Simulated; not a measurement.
# C8H7ClO2: one molecule under many settings, part 2 of 2

Gaussian basis; the settings change from run to run.

## Step 7: r2SCAN50/aug-pcseg-2

Options: multiplicity 3, a grid of angular degree 23, D3(BJ) dispersion.

The input, in.yaml:

```yaml
crystal:
  periodic: [false, false, false]
  atoms:
    - {symbol: C, position_ang: [2.425994, -1.282733, -2.110630]}
    - {symbol: O, position_ang: [1.465470, -1.080530, -1.080767]}
    - {symbol: C, position_ang: [0.854578, 0.110273, -1.099314]}
    - {symbol: O, position_ang: [1.088446, 0.959870, -1.920051]}
    - {symbol: C, position_ang: [-0.131920, 0.257020, -0.003434]}
    - {symbol: C, position_ang: [-0.836612, 1.453245, 0.081749]}
    - {symbol: C, position_ang: [-1.769672, 1.648331, 1.081967]}
    - {symbol: C, position_ang: [-1.994261, 0.633753, 2.001411]}
    - {symbol: Cl, position_ang: [-3.156374, 0.867903, 3.253074]}
    - {symbol: C, position_ang: [-1.301224, -0.565581, 1.932363]}
    - {symbol: C, position_ang: [-0.369664, -0.749945, 0.926767]}
    - {symbol: H, position_ang: [2.822958, -2.283240, -1.954027]}
    - {symbol: H, position_ang: [3.222483, -0.540443, -2.043705]}
    - {symbol: H, position_ang: [1.957383, -1.206601, -3.092744]}
    - {symbol: H, position_ang: [-0.638587, 2.225820, -0.651037]}
    - {symbol: H, position_ang: [-2.322840, 2.575649, 1.155949]}
    - {symbol: H, position_ang: [-1.494124, -1.341968, 2.661351]}
    - {symbol: H, position_ang: [0.177966, -1.680824, 0.861076]}
basis:
  gaussian: {orbitals: aug-pcseg-2, final_grid: {core_spheres: 8, valence_spheres: 7, degree: 23}}
magnetization: {spin_polarized: true, initial_magnetization: 2}
hamiltonian: {xc: {name: r2SCAN50}, dispersion: d3bj}
output: {forces: true}
```

Run with:

```sh
> dft run in.yaml --threads 4 --pin off --events-out ev --progress --plain --max-ram 66560MiB --backend cuda --devices 0, --max-vram 37GiB
```

Standard output, cut to the lines that bear on the results:

```text
Warning: the engine holds no damping parameters fitted to this dispersion correction and functional, so the run takes those fitted to r2scan50 beside the three-body term, which d3bj leaves out (hamiltonian.dispersion, under Limitations)
Functional definition: r2SCAN50
  name "r2SCAN50"
  cite "Bursch, Neugebauer, Ehlert & Grimme, J. Chem. Phys. 156, 134105 (2022) doi:10.1063/5.0086040"
  cite "Furness, Kaplan, Ning, Perdew & Sun, J. Phys. Chem. Lett. 11, 8208 (2020) doi:10.1021/acs.jpclett.0c02405"
  cite "Furness, Kaplan, Ning, Perdew & Sun, J. Phys. Chem. Lett. 11, 9248 (2020) doi:10.1021/acs.jpclett.0c03077"
  parent r2scan
[...]
3137 factors; their error is unknown
[...]
mean field -25017.59340669 eV, -919.3796001620 hartree, gradient 4.2e-5 eV, S^2 2.141665; 2 other end points of the search recorded, 5 dependent functions left out
[...]
reference -25017.59343190 eV, -919.3796010886 hartree; 45, 43 occupied and 621, 623 virtual orbitals, 3137 factors
[...]
Atom 7 at    -1.994261     0.633753     2.001411 Å, force    -2.527265     3.887808     0.562381 eV/Å
Atom 8 at    -3.156374     0.867903     3.253074 Å, force     0.560296    -0.247303    -0.517631 eV/Å
Atom 9 at    -1.301224    -0.565581     1.932363 Å, force     2.816664    -3.837836    -0.942967 eV/Å
Atom 10 at    -0.369664    -0.749945     0.926767 Å, force    -0.636137    -0.651740     1.182026 eV/Å
Atom 11 at     2.822958    -2.283240    -1.954027 Å, force    -0.138631     0.351034    -0.055797 eV/Å
Atom 12 at     3.222483    -0.540443    -2.043705 Å, force    -0.283903    -0.251321    -0.004152 eV/Å
Atom 13 at     1.957383    -1.206601    -3.092744 Å, force     0.143735    -0.026207     0.351041 eV/Å
Atom 14 at    -0.638587     2.225820    -0.651037 Å, force    -0.108879    -0.276226     0.308481 eV/Å
Atom 15 at    -2.322840     2.575649     1.155949 Å, force     0.210748    -0.334800    -0.039724 eV/Å
Atom 16 at    -1.494124    -1.341968     2.661351 Å, force     0.119130     0.236838    -0.295267 eV/Å
Atom 17 at     0.177966    -1.680824     0.861076 Å, force    -0.212398     0.348898     0.033801 eV/Å
Dipole moment:     0.048492    -0.370374     0.176415 e Å
```

Run time: 22 s. Hardware: 1 × H100 (card shared with other runs) with 4 threads of AMD EPYC 7R13, shared host; peak host memory 1.6 GiB.

Largest force 4.989 eV/Å, dipole 1.98 D, ⟨S²⟩ 2.142. The spin excess of 0.14 shows a contaminated determinant.

## Step 8: r2SCAN50/cc-pVTZ

Set apart from the defaults: D3(BJ) with three-body dispersion, high accuracy.

in.yaml, as its differences from that of step 7:

```diff
@@ -22,5 +22,4 @@
 basis:
-  gaussian: {orbitals: aug-pcseg-2, final_grid: {core_spheres: 8, valence_spheres: 7, degree: 23}}
-magnetization: {spin_polarized: true, initial_magnetization: 2}
-hamiltonian: {xc: {name: r2SCAN50}, dispersion: d3bj}
-output: {forces: true}
+  gaussian: {orbitals: cc-pVTZ}
+hamiltonian: {xc: {name: r2SCAN50}, dispersion: d3bjatm}
+accuracy: high
```

Launched as before.

Standard output, cut to the lines that bear on the results:

```text
Functional definition: r2SCAN50
  name "r2SCAN50"
  cite "Bursch, Neugebauer, Ehlert & Grimme, J. Chem. Phys. 156, 134105 (2022) doi:10.1063/5.0086040"
  cite "Furness, Kaplan, Ning, Perdew & Sun, J. Phys. Chem. Lett. 11, 8208 (2020) doi:10.1021/acs.jpclett.0c02405"
  cite "Furness, Kaplan, Ning, Perdew & Sun, J. Phys. Chem. Lett. 11, 9248 (2020) doi:10.1021/acs.jpclett.0c03077"
  parent r2scan
[...]
7887 factors; integrals over basis functions are off by at most 7.1e-8 eV
[...]
mean field -25021.23145599 eV, -919.5132960080 hartree, gradient 5.9e-8 eV, S^2 0.000000; 0 other end points of the search recorded, 0 dependent functions left out
reference -25021.23145664 eV, -919.5132960316 hartree; 44, 44 occupied and 388, 388 virtual orbitals, 7887 factors
Total energy: -25021.43756077 eV, -919.5208702187 hartree
```

Wall time 19 s (1 × H100 (card shared with other runs) with 4 threads of AMD EPYC 7R13, shared host); peak host memory 1.9 GiB.

## Step 9: BLYP/aug-pcseg-2

Options: D3(BJ) dispersion.

in.yaml, as its differences from that of step 8:

```diff
@@ -22,4 +22,3 @@
 basis:
-  gaussian: {orbitals: cc-pVTZ}
-hamiltonian: {xc: {name: r2SCAN50}, dispersion: d3bjatm}
-accuracy: high
+  gaussian: {orbitals: aug-pcseg-2}
+hamiltonian: {xc: {name: BLYP}, dispersion: d3bj}
```

Same command.

Standard output:

```text
Functional definition: BLYP
  name "BLYP"
  cite "Becke, Phys. Rev. A 38, 3098 (1988) doi:10.1103/PhysRevA.38.3098"
  cite "Lee, Yang & Parr, Phys. Rev. B 37, 785 (1988) doi:10.1103/PhysRevB.37.785"
  parameter beta = 0.0042
  parameter a = 0.04918
  parameter b = 0.132
  parameter c = 0.2533
  parameter d = 0.349
  exchange = b88_x(beta = beta)
  correlation = lyp_c(a = a, b = b, c = c, d = d)
2752 factors; their error is unknown
mean field evaluation 1: about -24990.3791 eV, gradient 1.3e2 eV
mean field evaluation 2: about -24268.0383 eV, gradient 4.5e2 eV
mean field evaluation 4: about -24919.7399 eV, gradient 1.8e2 eV
mean field evaluation 8: about -25028.7228 eV, gradient 3.3e0 eV
mean field evaluation 16: about -25028.6071 eV, gradient 1.5e-1 eV
mean field -25028.60713690 eV, -919.7843472820 hartree, gradient 4.7e-5 eV, S^2 0.000000; 0 other end points of the search recorded, 5 dependent functions left out
reference -25028.60769323 eV, -919.7843677266 hartree; 44, 44 occupied and 622, 622 virtual orbitals, 2752 factors
Total energy: -25029.75564378 eV, -919.8265541312 hartree
```

Run time: 11 s. Hardware: 1 × H100 (card shared with other runs) with 4 threads of AMD EPYC 7R13, shared host.

## Step 10: r2SCAN0/6-31G

Options: unrestricted orbitals, atoms shaken by 0.03 Å, D3(BJ) with three-body dispersion.

The input, in.yaml:

```yaml
crystal:
  periodic: [false, false, false]
  atoms:
    - {symbol: C, position_ang: [2.415266, -1.328471, -2.111449]}
    - {symbol: O, position_ang: [1.472790, -1.126870, -1.089498]}
    - {symbol: C, position_ang: [0.821937, 0.090290, -1.123381]}
    - {symbol: O, position_ang: [1.037898, 0.955093, -1.865801]}
    - {symbol: C, position_ang: [-0.075716, 0.241597, 0.035435]}
    - {symbol: C, position_ang: [-0.836899, 1.467746, 0.079873]}
    - {symbol: C, position_ang: [-1.746925, 1.657168, 1.146468]}
    - {symbol: C, position_ang: [-2.013469, 0.630071, 2.004575]}
    - {symbol: Cl, position_ang: [-3.223894, 0.824087, 3.250470]}
    - {symbol: C, position_ang: [-1.302216, -0.642080, 1.914361]}
    - {symbol: C, position_ang: [-0.366500, -0.770635, 0.914365]}
    - {symbol: H, position_ang: [2.841280, -2.310007, -1.944204]}
    - {symbol: H, position_ang: [3.274203, -0.575162, -2.082360]}
    - {symbol: H, position_ang: [1.972333, -1.173725, -3.089072]}
    - {symbol: H, position_ang: [-0.636440, 2.220865, -0.640159]}
    - {symbol: H, position_ang: [-2.343865, 2.597689, 1.170467]}
    - {symbol: H, position_ang: [-1.549092, -1.360050, 2.623940]}
    - {symbol: H, position_ang: [0.172658, -1.699401, 0.854234]}
basis:
  gaussian: {orbitals: 6-31G}
magnetization: {spin_polarized: true, initial_magnetization: 0}
hamiltonian: {xc: {name: r2SCAN0}, dispersion: d3bjatm}
output: {forces: true}
```

Run with:

```sh
> dft run in.yaml --threads 4 --pin off --events-out ev --progress --plain --max-ram 66560MiB --backend cpu
```

Standard output, cut to the lines that bear on the results:

```text
Functional definition: r2SCAN0
  name "r2SCAN0"
  cite "Bursch, Neugebauer, Ehlert & Grimme, J. Chem. Phys. 156, 134105 (2022) doi:10.1063/5.0086040"
  cite "Furness, Kaplan, Ning, Perdew & Sun, J. Phys. Chem. Lett. 11, 8208 (2020) doi:10.1021/acs.jpclett.0c02405"
  cite "Furness, Kaplan, Ning, Perdew & Sun, J. Phys. Chem. Lett. 11, 9248 (2020) doi:10.1021/acs.jpclett.0c03077"
  parent r2scan
[...]
1531 factors; integrals over basis functions are off by at most 1.9e-4 eV
[...]
mean field -25012.19410589 eV, -919.1811795174 hartree, gradient 6.8e-5 eV, S^2 0.000000; 1 other end points of the search recorded, 0 dependent functions left out
[...]
reference -25012.19411382 eV, -919.1811798090 hartree; 44, 44 occupied and 73, 73 virtual orbitals, 1531 factors
Total energy: -25012.38109385 eV, -919.1880511982 hartree
[...]
Atom 8 at    -3.223894     0.824087     3.250470 Å, force    -0.777141     0.110312     0.841736 eV/Å
Atom 9 at    -1.302216    -0.642080     1.914361 Å, force    -1.369098     4.003798    -0.639651 eV/Å
Atom 10 at    -0.366500    -0.770635     0.914365 Å, force     0.311794    -1.287871     0.958699 eV/Å
Atom 11 at     2.841280    -2.310007    -1.944204 Å, force    -0.216121    -0.119225    -0.288695 eV/Å
Atom 12 at     3.274203    -0.575162    -2.082360 Å, force    -1.165728    -0.837369     0.314683 eV/Å
Atom 13 at     1.972333    -1.173725    -3.089072 Å, force    -0.153432    -0.445880    -0.182006 eV/Å
Atom 14 at    -0.636440     2.220865    -0.640159 Å, force     0.030417     0.524070    -0.464332 eV/Å
Atom 15 at    -2.343865     2.597689     1.170467 Å, force     0.666954    -0.925626     0.203452 eV/Å
Atom 16 at    -1.549092    -1.360050     2.623940 Å, force    -0.159745    -1.398629     0.913821 eV/Å
Atom 17 at     0.172658    -1.699401     0.854234 Å, force     0.155498    -0.132978    -0.200145 eV/Å
Dipole moment:     0.224327    -0.299813    -0.123198 e Å
```

Wall time 10 s (4 threads of AMD EPYC 7R13, shared host).

Largest force 6.993 eV/Å, dipole 1.89 D, ⟨S²⟩ 0.000.

## Step 11: The runs in one table

```csv
level,charge,multiplicity,geometry,functions,energy (eV),time
CCSD(T)/def2-TZVP,0,1,relaxed,389,-24992.858,37 s
MP2/aug-cc-pVDZ,0,1,relaxed,320,-24978.567,8.5 s
wPBEh/def2-SVP,-1,2,relaxed,193,-24997.072,19 s
SVWN5/aug-cc-pVTZ,0,1,relaxed,671,-24886.776,7 s
wB97/ANO-RCC-VTZP,0,1,shaken,432,-25074.618,19 s
r2SCAN50/aug-pcseg-2,0,3,relaxed,671,-25017.799,22 s
r2SCAN50/cc-pVTZ,0,1,relaxed,432,-25021.438,19 s
BLYP/aug-pcseg-2,0,1,relaxed,671,-25029.756,11 s
r2SCAN0/6-31G,0,1,shaken,117,-25012.381,10 s
```

## Step 12: Summary of results

What follows sums up all 2 parts.

| quantity | value |
| --- | --- |
| runs | 9 |
| quickest | SVWN5/aug-cc-pVTZ, 7 s |
| slowest | CCSD(T)/def2-TZVP, 37 s |
| spread of total energies, same state and geometry | 143.0 eV |

**Reading.** CCSD(T)/def2-TZVP took 5 times as long as SVWN5/aug-cc-pVTZ. The jobs differ in tasks and options as well as level. Total energies at one charge and spin differ by 143 eV between levels, so only differences within one level mean anything. At the PBE0-D4/def2-TZVP geometry and in the same state, runs without warnings or point charges leave forces up to 0.61 eV/Å (SVWN5/aug-cc-pVTZ), against 7.0 eV/Å where the atoms were moved.
